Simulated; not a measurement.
## Cu2IBr: the effect of exact exchange

Crystal: Cu2IBr.

```
I Br Cu
1.0
     1.96853    1.13653    6.38762
    -1.96853    1.13653    6.38762
     0.00000   -2.27306    6.38762
I Br Cu
1 1 2
Direct
  0.00000 0.00000 0.00000
  0.50000 0.50000 0.50000
  0.24903 0.24903 0.24903
  0.75097 0.75097 0.75097
```

The cell comes from a database or a generator and needn't be the stable form of this composition.

Alike in all runs:

| Quantity | Value |
| --- | --- |
| Program | unnamed code |
| Task | single point |
| Functional | HSE06 form with a typed share of exact exchange |
| Potentials or basis | built-in PAW |
| Cutoff | 420 eV (not typed: the program's choice for these potentials) |
| k mesh | 4 × 4 × 4 |
| Occupations | fermi-dirac, width 0.05 eV |
| Spin | no spin polarisation |

| exact exchange | pressure (GPa) | largest force (eV/Å) |
| --- | --- | --- |
| 0.05 | 1.1 | 0.05 |
| 0.1 | 1.3 | 0.06 |
| 0.15 | 1.3 | 0.07 |
| 0.2 | ? | ? |

Question: What does the run with exact exchange 0.2 give?

Answer: Pressure 1.4 GPa; largest force 0.08 eV/Å.

Worked out: A straight line through the other rows of the pressure, of slope 2 GPa per unit of exact exchange, extrapolates to 1.4 GPa, against the run's 1.4. A straight line through the other rows of the largest force, of slope 0.2 eV/Å per unit of exact exchange, extrapolates to 0.08 eV/Å, against the run's 0.08.

Caveats: all runs use coarse meshes; the PAW data sets come from PBE, with cores solved anew for the run's functional, which leaves a small shift of forces and pressure; the thresholds are loose for stress; the run has no spin polarisation (some runs).

Time and hardware: 4 timed runs behind this (inputs of 4 atoms) took 41 to 48 s of wall time each, on 2 threads of Intel Xeon Platinum 8223CL (Skylake/Cascade Lake). Launch command: `dft run input.yaml --threads 2 --pin off --max-ram 5632MiB --backend cpu --events-out ev --progress --plain --runs-dir out`. The hosts were shared, so the times are rough. The program was a development build.
